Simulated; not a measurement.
# RbCuF3: magnetic states

Aim, for RbCuF3: find which magnetic order is lowest.

Program: an electronic-structure code. Level of theory: DFT PBE, scalar-relativistic, plane waves, PAW for the base; runs at other levels say so in their headings and inputs. These are calculated values, not measurements.

1 further run of the same task is left out (it didn't finish).

## (1) Starting point

It takes space group Pm-3m (No. 221, cubic). The conventional cell has a = 4.070 Å, b = 4.070 Å, c = 4.070 Å, α = 90.00°, β = 90.00°, γ = 90.00°. Rb (site symmetry m-3m) has 12 F at 2.88 Å as nearest neighbours. Cu (site symmetry m-3m) is surrounded by 6 F at 2.03 Å. F (site symmetry 4/mmm) is surrounded by 2 Cu at 2.03 Å and 4 Rb at 2.88 Å.

Coordinates:

```cif
data_structure
_symmetry_space_group_name_H-M 'P 1'
_symmetry_Int_Tables_number 1
_cell_length_a 4.0700
_cell_length_b 4.0700
_cell_length_c 4.0700
_cell_angle_alpha 90.000
_cell_angle_beta 90.000
_cell_angle_gamma 90.000
_cell_volume 67.42
loop_
_atom_site_label
_atom_site_type_symbol
_atom_site_fract_x
_atom_site_fract_y
_atom_site_fract_z
_atom_site_occupancy
Rb1 Rb 0.50000 0.50000 0.50000 1
Cu1 Cu 0.00000 0.00000 0.00000 1
F1 F 0.50000 0.00000 0.00000 1
F2 F 0.00000 0.00000 0.50000 1
F3 F 0.00000 0.50000 0.00000 1
```

The structure comes from the Materials Project (structure only); it is used as listed.

## (2) The base run, which the others are set against

The input, input.yaml:

```yaml
crystal:
  lattice:
    - [4.06999474, 0.0, 0.0]
    - [0.0, 4.06999474, 0.0]
    - [0.0, 0.0, 4.06999474]
  atoms:
    - { symbol: Rb, position: [0.5, 0.5, 0.5] }
    - { symbol: Cu, position: [0.0, 0.0, 0.0], spin: 0.54 }
    - { symbol: F, position: [0.5, 0.0, 0.0] }
    - { symbol: F, position: [0.0, 0.0, 0.5] }
    - { symbol: F, position: [0.0, 0.5, 0.0] }
basis:
  ecutwfc: 420
kpoints:
  mp_grid: { grid: [10, 10, 10] }
hamiltonian:
  xc: pbe
scf:
  occupations: { method: gaussian, width: 0.1 }
output:
  forces: true
  stress: true
  eigenvalues: true
  populations: true
  write_density: true
  write_potential: true
  elf: true
  volumetric_format: npy
magnetization:
  spin_polarized: true
```

Its results, from an earlier run: -2463.8995 eV/atom at zero smearing, pressure 4.40 GPa, largest force 0.000 eV/Å, no gap on the mesh, site moments Cu +0.41 μB, in 29 SCF cycles and 28 s.

## (3) Magnetic start with U = 7 eV: ferromagnetic

The input, input.yaml:

```yaml
crystal:
  lattice:
    - [4.06999474, 0.0, 0.0]
    - [0.0, 4.06999474, 0.0]
    - [0.0, 0.0, 4.06999474]
  atoms:
    - { symbol: Rb, position: [0.5, 0.5, 0.5] }
    - { symbol: Cu, position: [0.0, 0.0, 0.0], spin: 1.0 }
    - { symbol: F, position: [0.5, 0.0, 0.0] }
    - { symbol: F, position: [0.0, 0.0, 0.5] }
    - { symbol: F, position: [0.0, 0.5, 0.0] }
basis:
  ecutwfc: 420
kpoints:
  mp_grid: { grid: [10, 10, 10] }
hamiltonian:
  xc: pbe
  hubbard: { sites: [{ species: Cu, l: d, u_eff: 7.0 }] }
scf:
  occupations: { method: gaussian, width: 0.05 }
output:
  forces: true
  stress: true
  eigenvalues: true
  populations: true
magnetization:
  spin_polarized: true
```

Started as:

```bash
$ dft run input.yaml --threads 1 --pin off --max-ram 2560MiB --backend cpu --events-out ev --progress --plain --runs-dir out
```

Output:

```text
Warning: RAYON_NUM_THREADS=1 ignored (pool sized by the plan → 1); use --threads N
Rb: projections on atomic orbitals take those of the free atom [Ar 3d10] 4s2 4p6 5s1, of charge +0.00 (hamiltonian.pseudopotentials.projection_atoms); the dataset's partial waves leave at most 2.5e-6 of an orbital's norm unspanned inside its sphere
Cu: projections on atomic orbitals take those of the free atom [Ne] 3s2 3p6 3d10 4s1, of charge +0.00 (hamiltonian.pseudopotentials.projection_atoms); the dataset's partial waves leave at most 2.0e-6 of an orbital's norm unspanned inside its sphere
F: projections on atomic orbitals take those of the free atom [He] 2s2 2p5, of charge +0.00 (hamiltonian.pseudopotentials.projection_atoms); the dataset's partial waves leave at most 1.6e-8 of an orbital's norm unspanned inside its sphere
Engine: dft, x86_64-unknown-linux-gnu
Pseudopotentials: kind: paw
Pseudopotential: Rb, paw, valence charge 9, recommended cutoff 420 eV (normal), Rb.paw
Pseudopotential: Cu, paw, valence charge 19, recommended cutoff 420 eV (normal), Cu.paw
Pseudopotential: F, paw, valence charge 7, recommended cutoff 420 eV (normal), F.paw
Functional definition: PBE
  parameter kappa = 0.804
  parameter beta = 0.06672455060314922
  exchange = pbe_x(kappa = kappa, mu = beta*pi^2/3)
  correlation = pbe_c(beta = beta)
Crystal: 5 atoms, lattice volume = 67.419 Å³
Basis set: ecut = 420 eV, 1357 PW (Γ), exchange–correlation on 60×60×60 points (8 copies of the dense FFT grid, shifted against one another)
Bands: 30, of which v1, the nominal top of the filled ones, is band 25 counted from 1 (24 counted from 0)
Symmetry: 48 space group operations
Space group: Pm-3m (ITA 221), of the structure as read, at distance tolerance 4.1e-5 Å
Magnetic group: BNS 221.92 (UNI 1594), of the structure as read, at distance tolerance 4.1e-5 Å
k-points: 56 of 1000
Non-local potential: Rb, projectors of the file, l = 0: 3, l = 1: 2, l = 2: 2
Non-local potential: Cu, projectors of the file, l = 0: 3, l = 1: 2, l = 2: 3, l = 3: 1
Non-local potential: F, projectors of the file, l = 0: 2, l = 1: 2, l = 2: 1
PAW form: soft (Blöchl's): semilocal exchange-correlation on the pseudo side does not see the compensation charge
PAW one-centre angular grid: Rb, 110 points (default); XC on 64 Gauss nodes
PAW one-centre angular grid: Cu, 590 points (default); XC on 64 Gauss nodes
PAW one-centre angular grid: F, 110 points (default); XC on 64 Gauss nodes
Initial density: superposition of atomic densities (chi_scale 0.1, normalization cell, long waves kept (reshape's long-wave potential 0.00 eV rms))
Starting moments: Σ|m| = 1 μB on 1 of 5 sites
Initial wavefunctions: pseudopotential atomic-orbital guess
Functional: x = pbe(κ = 0.804, μ = 0.2195149727645171), c = pbe(β = 0.06672455060314922)
SCF iter   1: F=—  HF=-12325.148562 eV  |F-HF|=—  |Δ(HF+E_count)|=         —  Δρ=1.64e-1 (↑8.80e-2 ↓1.64e-1)  dr2=2.91e1  dr2_m=2.05e0  M=0.196 μB ∫|m|=0.202 μB  β_m=0.30  ethr=3.10e-3  ⟨swp⟩=6.4  Hψ=14650  notcnv=0
preconditioner: auto → Kerker (q_TF=auto, 2.587 Å⁻¹)  [metal: Δε(μ)=0.004 eV  Ē_g=16.320 eV  σ=0.050 eV  W_gap=0.04  n_scr=18 (ndim 8)  ℏωp=29.0 eV  f_vac=0.008  D(μ)=6.19/eV (n_scr^D=80)]
spin=Collinear: Kerker preconditioning applied to the charge; magnetization (m = ρ↑ − ρ↓) channel mixes plain (no charge-response kernel on spin).
SCF iter   2: F=—  HF=-12318.844352 eV  |F-HF|=—  |Δ(HF+E_count)|=    6.30e0  Δρ=6.50e-2 (↑3.50e-2 ↓6.50e-2)  dr2=4.64e0  dr2_m=6.77e-1  M=0.310 μB ∫|m|=0.316 μB  β_m=0.30  ethr=3.10e-3  ⟨swp⟩=3.1  Hψ=7935  notcnv=0  defer=123
SCF iter   3: F=—  HF=-12317.813505 eV  |F-HF|=—  |Δ(HF+E_count)|=    1.03e0  Δρ=2.49e-2 (↑2.49e-2 ↓2.14e-2)  dr2=9.64e-1  dr2_m=1.43e-1  M=0.469 μB ∫|m|=0.474 μB  β_m=0.30  ethr=3.10e-3  ⟨swp⟩=3.0  Hψ=5874  notcnv=0  defer=127
SCF iter   4: F=—  HF=-12317.798557 eV  |F-HF|=—  |Δ(HF+E_count)|=   1.49e-2  Δρ=1.25e-2 (↑9.16e-3 ↓1.25e-2)  dr2=2.17e-1  dr2_m=4.32e-2  M=0.513 μB ∫|m|=0.519 μB  β_m=0.30  ethr=1.97e-3  ⟨swp⟩=3.0  Hψ=7797  notcnv=0  defer=128
SCF iter   5: F=—  HF=-12317.823504 eV  |F-HF|=—  |Δ(HF+E_count)|=   2.49e-2  Δρ=2.12e-2 (↑1.49e-2 ↓2.12e-2)  dr2=6.48e-1  dr2_m=2.32e-2  M=0.655 μB ∫|m|=0.663 μB  β_m=1.00  ethr=4.42e-4  ⟨swp⟩=3.1  Hψ=7129  notcnv=0  defer=126
SCF iter   6: F=—  HF=-12317.820662 eV  |F-HF|=—  |Δ(HF+E_count)|=   2.84e-3  Δρ=1.91e-2 (↑9.14e-3 ↓1.91e-2)  dr2=3.76e-1  dr2_m=4.71e-2  M=0.847 μB ∫|m|=0.857 μB  β_m=1.00  ethr=4.42e-4  ⟨swp⟩=2.1  Hψ=5267  notcnv=0  defer=123
SCF iter   7: F=—  HF=-12317.914276 eV  |F-HF|=—  |Δ(HF+E_count)|=   9.36e-2  Δρ=3.85e-2 (↑1.62e-2 ↓3.85e-2)  dr2=1.11e0  dr2_m=1.12e-1  M=0.695 μB ∫|m|=0.710 μB  β_m=0.30  ethr=4.42e-4  ⟨swp⟩=3.7  Hψ=6973  notcnv=0  defer=124
SCF iter   8: F=—  HF=-12317.746128 eV  |F-HF|=—  |Δ(HF+E_count)|=   1.68e-1  Δρ=6.72e-3 (↑6.72e-3 ↓5.28e-3)  dr2=2.80e-2  dr2_m=6.79e-3  M=0.886 μB ∫|m|=0.901 μB  β_m=1.00  ethr=4.42e-4  ⟨swp⟩=2.8  Hψ=6365  notcnv=0  defer=125
SCF iter   9: F=—  HF=-12317.790542 eV  |F-HF|=—  |Δ(HF+E_count)|=   4.44e-2  Δρ=7.30e-3 (↑7.30e-3 ↓4.11e-3)  dr2=3.48e-2  dr2_m=6.16e-3  M=0.962 μB ∫|m|=0.980 μB  β_m=1.00  ethr=5.71e-5  ⟨swp⟩=2.0  Hψ=5297  notcnv=0  defer=125
SCF iter  10: F=—  HF=-12317.806327 eV  |F-HF|=—  |Δ(HF+E_count)|=   1.58e-2  Δρ=3.83e-3 (↑2.79e-3 ↓3.83e-3)  dr2=2.71e-3  dr2_m=5.76e-3  M=1.000 μB ∫|m|=1.023 μB  β_m=1.00  ethr=5.71e-5  ⟨swp⟩=2.1  Hψ=4528  notcnv=0  defer=125
SCF iter  11: F=—  HF=-12317.825155 eV  |F-HF|=—  |Δ(HF+E_count)|=   1.88e-2  Δρ=4.20e-3 (↑1.69e-3 ↓4.20e-3)  dr2=1.53e-2  dr2_m=1.10e-3  M=1.000 μB ∫|m|=1.027 μB  β_m=1.00  ethr=5.53e-6  ⟨swp⟩=2.1  Hψ=4714  notcnv=0  defer=125
SCF iter  12: F=—  HF=-12317.836860 eV  |F-HF|=—  |Δ(HF+E_count)|=   1.17e-2  Δρ=7.23e-4 (↑7.23e-4 ↓4.71e-4)  dr2=7.37e-4  dr2_m=2.45e-5  M=1.000 μB ∫|m|=1.027 μB  β_m=0.30  ethr=5.53e-6  ⟨swp⟩=2.0  Hψ=6537  notcnv=0  defer=126
Mixer restart at iter 12: flushing history
spin-set hold released at iteration 12 (site moments contracting): the magnetisation degrees of freedom join the quasi-Newton model from the next iteration; the mixer history was flushed
SCF iter  13: F=—  HF=-12317.845235 eV  |F-HF|=—  |Δ(HF+E_count)|=   8.37e-3  Δρ=1.00e-3 (↑4.47e-4 ↓1.00e-3)  dr2=1.28e-3  dr2_m=7.93e-5  M=1.000 μB ∫|m|=1.028 μB  β_m=0.61  ethr=1.50e-6  ⟨swp⟩=2.2  Hψ=5175  notcnv=0  defer=127
SCF iter  14: F=—  HF=-12317.855596 eV  |F-HF|=—  |Δ(HF+E_count)|=   1.04e-2  Δρ=7.61e-4 (↑7.61e-4 ↓4.90e-4)  dr2=5.46e-4  dr2_m=9.92e-5  M=1.000 μB ∫|m|=1.031 μB  β_m=0.69  ethr=1.50e-6  ⟨swp⟩=2.0  Hψ=6153  notcnv=0  defer=127
SCF iter  15: F=—  HF=-12317.855497 eV  |F-HF|=—  |Δ(HF+E_count)|=   9.87e-5  Δρ=1.11e-3 (↑3.22e-4 ↓1.11e-3)  dr2=1.34e-3  dr2_m=1.05e-4  M=1.000 μB ∫|m|=1.031 μB  β_m=0.59  ethr=1.11e-6  ⟨swp⟩=2.0  Hψ=6903  notcnv=0  defer=127
SCF iter  16: F=—  HF=-12317.855140 eV  |F-HF|=—  |Δ(HF+E_count)|=   3.57e-4  Δρ=2.76e-4 (↑1.59e-4 ↓2.76e-4)  dr2=1.15e-4  dr2_m=7.54e-6  M=1.000 μB ∫|m|=1.030 μB  β_m=0.80  ethr=1.11e-6  ⟨swp⟩=2.0  Hψ=5966  notcnv=0  defer=127
SCF iter  17: F=—  HF=-12317.855153 eV  |F-HF|=—  |Δ(HF+E_count)|=   1.31e-5  Δρ=1.27e-4 (↑7.42e-5 ↓1.27e-4)  dr2=3.58e-5  dr2_m=1.15e-6  M=1.000 μB ∫|m|=1.030 μB  β_m=0.90  ethr=2.35e-7  ⟨swp⟩=2.0  Hψ=4670  notcnv=0  defer=127
SCF iter  18: F=—  HF=-12317.855146 eV  |F-HF|=—  |Δ(HF+E_count)|=   6.64e-6  Δρ=7.61e-5 (↑6.21e-5 ↓7.61e-5)  dr2=8.58e-6  dr2_m=4.70e-7  M=1.000 μB ∫|m|=1.031 μB  β_m=0.83  ethr=7.31e-8  ⟨swp⟩=2.0  Hψ=5042  notcnv=0  defer=127
SCF iter  19: F=—  HF=-12317.855145 eV  |F-HF|=—  |Δ(HF+E_count)|=   1.51e-6  Δρ=3.48e-5 (↑2.01e-5 ↓3.48e-5)  dr2=2.23e-6  dr2_m=7.29e-8  M=1.000 μB ∫|m|=1.031 μB  β_m=0.91  ethr=1.75e-8  ⟨swp⟩=2.1  Hψ=4834  notcnv=0  defer=127
iter 20 did not close the SCF: its close was put off for a magnetic moment that had not settled (scf_convergence_deferred on its scf_iter line)
SCF iter  20: F=-12317.855145 eV  HF=-12317.855145 eV  |F-HF|=2.09e-8  |Δ(HF+E_count)|=   3.58e-8  Δρ=8.67e-6 (↑5.59e-6 ↓8.67e-6)  dr2=7.26e-8  dr2_m=1.54e-8  M=1.000 μB ∫|m|=1.031 μB  β_m=0.96  ethr=2.04e-10  ⟨swp⟩=10.4  Hψ=17954  notcnv=0
SCF iter  21: F=-12317.855145 eV  HF=-12317.855145 eV  |F-HF|=8.71e-10  |Δ(HF+E_count)|=   4.02e-8  Δρ=2.12e-6 (↑1.27e-6 ↓2.12e-6)  dr2=7.15e-9  dr2_m=2.74e-10  M=1.000 μB ∫|m|=1.031 μB  ethr=1.48e-10  ⟨swp⟩=2.0  Hψ=11135  notcnv=0
SCF 1 converged in 21 iterations: F = -12317.855145 eV  dr2 = 7.15e-9
Symmetry: 16 space group operations
k-points: 126 of 1000
Initial density: read from a saved state, or passed on in memory by an earlier SCF of this step, an earlier step, the calling program or the single point that the run made first
Starting moments: Σ|m| = 1 μB on 1 of 5 sites; this step starts from the density that it was given
Initial wavefunctions: those read from a saved state, or passed on in memory by an earlier step or the calling program
iter 1 solved again at ethr=1.46e-11 eV; its pass at ethr=2.04e-6 eV (dr2=7.15e-9 eV) is discarded
SCF iter   1: F=—  HF=-12317.855145 eV  |F-HF|=—  |Δ(HF+E_count)|=         —  Δρ=2.12e-6 (↑1.27e-6 ↓2.12e-6)  dr2=7.15e-9  dr2_m=2.75e-10  M=1.000 μB ∫|m|=1.031 μB  ethr=1.46e-11  ⟨swp⟩=1.0  Hψ=37267  notcnv=0
preconditioner: auto → Kerker (q_TF=auto, 2.587 Å⁻¹)  [metal: Δε(μ)=0.035 eV  Ē_g=16.558 eV  σ=0.050 eV  W_gap=0.38  n_scr=18 (ndim 8)  ℏωp=29.0 eV  f_vac=0.045  D(μ)=1.36/eV (n_scr^D=6)]
spin=Collinear: Kerker preconditioning applied to the charge; magnetization (m = ρ↑ − ρ↓) channel mixes plain (no charge-response kernel on spin).
SCF iter   2: F=—  HF=-12318.313545 eV  |F-HF|=—  |Δ(HF+E_count)|=   4.58e-1  Δρ=1.32e-2 (↑1.32e-2 ↓9.96e-3)  dr2=1.98e-1  dr2_m=2.11e-3  M=1.000 μB ∫|m|=1.042 μB  ethr=5.12e-6  ⟨swp⟩=1.5  Hψ=41803  notcnv=0
SCF iter   3: F=—  HF=-12318.259239 eV  |F-HF|=—  |Δ(HF+E_count)|=   5.43e-2  Δρ=1.32e-3 (↑9.88e-4 ↓1.32e-3)  dr2=2.43e-3  dr2_m=8.86e-5  M=1.000 μB ∫|m|=1.037 μB  ethr=3.01e-6  ⟨swp⟩=1.0  Hψ=26170  notcnv=0
SCF iter   4: F=—  HF=-12318.258638 eV  |F-HF|=—  |Δ(HF+E_count)|=   6.01e-4  Δρ=1.47e-4 (↑8.27e-5 ↓1.47e-4)  dr2=2.16e-5  dr2_m=1.02e-6  M=1.000 μB ∫|m|=1.037 μB  ethr=2.04e-6  ⟨swp⟩=1.0  Hψ=18154  notcnv=0
SCF iter   5: F=—  HF=-12318.258632 eV  |F-HF|=—  |Δ(HF+E_count)|=   6.15e-6  Δρ=2.62e-5 (↑2.62e-5 ↓2.20e-5)  dr2=7.56e-7  dr2_m=1.34e-8  M=1.000 μB ∫|m|=1.036 μB  ethr=6.77e-8  ⟨swp⟩=1.0  Hψ=19389  notcnv=0
SCF iter   6: F=—  HF=-12318.258631 eV  |F-HF|=—  |Δ(HF+E_count)|=   2.46e-7  Δρ=7.93e-6 (↑5.48e-6 ↓7.93e-6)  dr2=6.79e-8  dr2_m=1.99e-9  M=1.000 μB ∫|m|=1.036 μB  ethr=2.04e-10  ⟨swp⟩=2.0  Hψ=23086  notcnv=0
SCF iter   7: F=-12318.258631 eV  HF=-12318.258631 eV  |F-HF|=6.44e-9  |Δ(HF+E_count)|=   3.37e-8  Δρ=1.85e-6 (↑1.61e-6 ↓1.85e-6)  dr2=3.99e-9  dr2_m=4.16e-11  M=1.000 μB ∫|m|=1.036 μB  ethr=2.04e-10  ⟨swp⟩=1.1  Hψ=19536  notcnv=0
SCF iter   8: F=-12318.258631 eV  HF=-12318.258631 eV  |F-HF|=6.22e-9  |Δ(HF+E_count)|=  4.91e-11  Δρ=1.84e-6 (↑1.56e-6 ↓1.84e-6)  dr2=3.85e-9  dr2_m=3.98e-11  M=1.000 μB ∫|m|=1.036 μB  ethr=8.15e-12  ⟨swp⟩=1.0  Hψ=22878  notcnv=0
SCF 2 converged in 8 iterations: F = -12318.258631 eV  dr2 = 3.85e-9
iter 1 solved again at ethr=7.82e-12 eV; its pass at ethr=3.10e-3 eV (dr2=3.83e-9 eV) is discarded
SCF iter   1: F=—  HF=-12318.258631 eV  |F-HF|=—  |Δ(HF+E_count)|=         —  Δρ=1.83e-6 (↑1.56e-6 ↓1.83e-6)  dr2=3.84e-9  dr2_m=3.97e-11  M=1.000 μB ∫|m|=1.036 μB  β_m=0.30  ethr=7.82e-12  ⟨swp⟩=1.1  Hψ=28686  notcnv=0
preconditioner: auto → Resta (q_TF=auto, 2.587 Å⁻¹)  ε∞=3.9  [insulator: Δε(μ)=1.151 eV  Ē_g=16.863 eV  σ=0.050 eV  W_gap=1.00  n_scr=18 (ndim 8)  ℏωp=29.0 eV  f_vac=0.043  D(μ)=0.00/eV (n_scr^D=0)  ε∞_Penn≈3.9]
spin=Collinear: Resta preconditioning applied to the charge; magnetization (m = ρ↑ − ρ↓) channel mixes plain (no charge-response kernel on spin).
SCF iter   2: F=-12318.258631 eV  HF=-12318.258631 eV  |F-HF|=3.64e-12  |Δ(HF+E_count)|=   1.73e-9  Δρ=4.73e-7 (↑4.00e-7 ↓4.73e-7)  dr2=1.25e-10  dr2_m=4.68e-11  M=1.000 μB ∫|m|=1.036 μB  ethr=7.82e-12  ⟨swp⟩=4.9  Hψ=21198  notcnv=0
SCF 3 converged in 2 iterations: F = -12318.258631 eV  dr2 = 1.25e-10
Symmetry: 8 space group operations
k-points: 216 of 1000
iter 1 solved again at ethr=1.00e-12 eV; its pass at ethr=2.04e-6 eV (dr2=1.25e-10 eV) is discarded
SCF iter   1: F=—  HF=-12318.258631 eV  |F-HF|=—  |Δ(HF+E_count)|=         —  Δρ=4.73e-7 (↑3.99e-7 ↓4.73e-7)  dr2=1.24e-10  dr2_m=4.68e-11  M=1.000 μB ∫|m|=1.036 μB  ethr=1.00e-12  ⟨swp⟩=1.0  Hψ=63754  notcnv=0
spin=Collinear: Resta preconditioning applied to the charge; magnetization (m = ρ↑ − ρ↓) channel mixes plain (no charge-response kernel on spin).
SCF iter   2: F=-12318.258631 eV  HF=-12318.258631 eV  |F-HF|=7.40e-10  |Δ(HF+E_count)|=  3.51e-10  Δρ=7.91e-7 (↑4.78e-7 ↓7.91e-7)  dr2=6.18e-10  dr2_m=3.26e-11  M=1.000 μB ∫|m|=1.036 μB  ethr=1.00e-12  ⟨swp⟩=1.0  Hψ=56535  notcnv=0
SCF 4 converged in 2 iterations: F = -12318.258631 eV  dr2 = 6.18e-10
k-points: 162 of 1000
iter 1 solved again at ethr=1.00e-12 eV; its pass at ethr=2.04e-6 eV (dr2=1.25e-10 eV) is discarded
SCF iter   1: F=—  HF=-12318.258631 eV  |F-HF|=—  |Δ(HF+E_count)|=         —  Δρ=4.73e-7 (↑3.99e-7 ↓4.73e-7)  dr2=1.24e-10  dr2_m=4.68e-11  M=1.000 μB ∫|m|=1.036 μB  ethr=1.00e-12  ⟨swp⟩=1.0  Hψ=47807  notcnv=0
spin=Collinear: Resta preconditioning applied to the charge; magnetization (m = ρ↑ − ρ↓) channel mixes plain (no charge-response kernel on spin).
SCF iter   2: F=—  HF=-12318.258631 eV  |F-HF|=—  |Δ(HF+E_count)|=   8.52e-8  Δρ=1.27e-5 (↑1.27e-5 ↓1.27e-5)  dr2=2.98e-7  dr2_m=2.64e-9  M=1.000 μB ∫|m|=1.036 μB  ethr=2.04e-6  ⟨swp⟩=1.0  Hψ=34695  notcnv=0
SCF iter   3: F=-12318.258631 eV  HF=-12318.258631 eV  |F-HF|=2.94e-9  |Δ(HF+E_count)|=   8.55e-8  Δρ=1.42e-6 (↑9.86e-7 ↓1.42e-6)  dr2=2.14e-9  dr2_m=5.10e-11  M=1.000 μB ∫|m|=1.036 μB  ethr=2.04e-10  ⟨swp⟩=1.0  Hψ=20736  notcnv=0
an SCF along what the orbitals of the run's state read of its open shells (or to have them read: on a GPU, or by another smearing), with 40 of the crystal's symmetry operations given up (162 k-points in place of 56), reached no lower state that the run goes on to. This is no proof of a minimum
SCF converged after 2 iterations
Magnetization: 1.0000 μB (25.0000 up, 24.0000 down)
Absolute magnetization: 1.0183 μB (∫|ρ↑−ρ↓|, with the PAW one-centre terms)
Spin contamination: 0.0004 ħ² per cell (⟨S²⟩ above its minimum at these occupations)
Per-site moments (μB) at R_I (Å): [(-0.0003895128094376874, 1.1871423630196267), (0.8536421485134102, 0.839436415125), (0.004570945407259352, 0.839436415125), (0.05663074228086823, 0.839436415125), (0.056630742280869166, 0.839436415125)]
Free energy (F): -12318.258631 eV
Harris-Foulkes:  -12318.258631 eV  (|F-HF|=3.64e-12)
Internal energy: -12318.258631 eV  (E = F + TS)
E sigma→0 (E₀):  -12318.258631 eV
Fermi energy:    6.329734 eV
--- Per-component energies (eV) ---
  E_band       = -681.668474
  E_kinetic    = 1108.718978
  E_local      = -7899.854739  (includes V_loc(G=0)·N_el)
  E_nonlocal   = 781.267455
  E_hartree    = 3297.064285
  E_xc         = -459.347410
  E_vxc        = -559.016502  (∫ρ·V_xc dr)
  E_hubbard    = 0.573961  (on-site DFT+U / exact-exchange correction)
  E_vhub       = -30.761555  (the Hubbard potential's part of the band-sum identity)
  E_paw        = -4877.313596  (= ΣΔE_a)
  E_vpaw       = -676.158145  (= ΣTr[D̂ρ^β])
  E_aug_tail   = 0.006823  (compensation charges beyond the density's cutoff)
  E_ewald      = -4269.374389
  E_smearing   = -0.000000  (= −TS)
  E_closure    = 0.000000  (closes the sum)
  Σ components = -12318.258631   (vs F -12318.258631, Δ=0.00e0)
--- Forces (eV/Å), atoms counted from 1 ---
  atom   1  Rb     0.00000000     0.00000000     0.00000000
  atom   2  Cu    -0.00000000     0.00000000     0.00000000
  atom   3  F      0.00000000     0.00000000     0.00000000
  atom   4  F     -0.00000000     0.00000000     0.00000000
  atom   5  F     -0.00000000     0.00000000     0.00000000
  max |Σ_I F_I| component: 2.92e-29 eV/Å
--- Stress (GPa, compression-positive) ---
       10.996159       0.000000       0.000000
        0.000000       3.523818       0.000000
        0.000000       0.000000       3.523818
  P = ⅓ Tr σ = 6.0146 GPa (60.146 kbar)
--- Band table (eV; the first three rows and the last of 252) ---
  k-point 0 ↑: bands = ["-107.2681", "-65.2678", "-65.2678", "-63.2310", "-17.7772", "-15.8483", "-15.6453", "-15.1504", "-1.9056", "-1.8832", "-1.8832", "-1.3320", "-0.7064", "0.0581", "0.0581", "0.8907", "1.5978", "1.5978", "2.0801", "3.4485", "3.5553", "3.5553", "3.9508", "4.0755", "4.0755", "10.0514", "14.1982", "14.2410", "16.0566", "17.2296"]
  k-point 1 ↑: bands = ["-107.2681", "-65.2678", "-65.2678", "-63.2310", "-17.7658", "-15.8433", "-15.6459", "-15.1551", "-1.8969", "-1.8895", "-1.8800", "-1.4284", "-0.7067", "0.0468", "0.0587", "0.7811", "1.5974", "1.7858", "2.0801", "3.4533", "3.5206", "3.5622", "3.9385", "4.0037", "4.0546", "10.2495", "14.2998", "14.3758", "16.1272", "17.2203"]
  k-point 2 ↑: bands = ["-107.2680", "-65.2678", "-65.2678", "-63.2310", "-17.7351", "-15.8366", "-15.6416", "-15.1668", "-1.9359", "-1.8743", "-1.8725", "-1.6388", "-0.7049", "0.0199", "0.0604", "0.6330", "1.5925", "2.0722", "2.1287", "3.4200", "3.4736", "3.5831", "3.8361", "3.9041", "3.9995", "10.7931", "14.5610", "14.6901", "16.3698", "17.1965"]
  k-point 125 ↓: bands = ["-106.1261", "-63.8069", "-63.8069", "-62.8461", "-17.5492", "-15.5333", "-15.5333", "-15.0756", "-2.5510", "-2.4306", "-2.4306", "-0.5479", "-0.3393", "-0.1952", "0.4507", "0.4507", "1.9604", "3.6441", "3.8932", "3.8932", "4.0483", "4.3590", "4.3590", "5.7557", "8.4663", "14.0963", "14.0963", "14.2176", "16.4677", "19.1554"]
Occupation matrices written to <dir>
--- Löwdin populations: 5 sites ---
  site symbol       q [e]    m [muB]
     0     Rb      8.1664    -0.0002
     1     Cu     17.5560     0.8408
     2      F      7.7156     0.0057
     3      F      7.6743     0.0709
     4      F      7.6743     0.0709
  spilling = 0.004353 (of n_electrons = 49.000000)
```

Run time: 4.4 min. Hardware: 1 thread of AMD EPYC 7B13 (Zen 3), shared host; peak memory 1.7 GiB.

Result: -2463.6517 eV/atom at zero smearing, pressure 6.01 GPa and a gap of 1.15 eV on the mesh. Site moments in spheres: Cu +0.85, F +0.06 (×2) μB; cell moment 1.00 μB.

(Continued in part 2 of 3.)
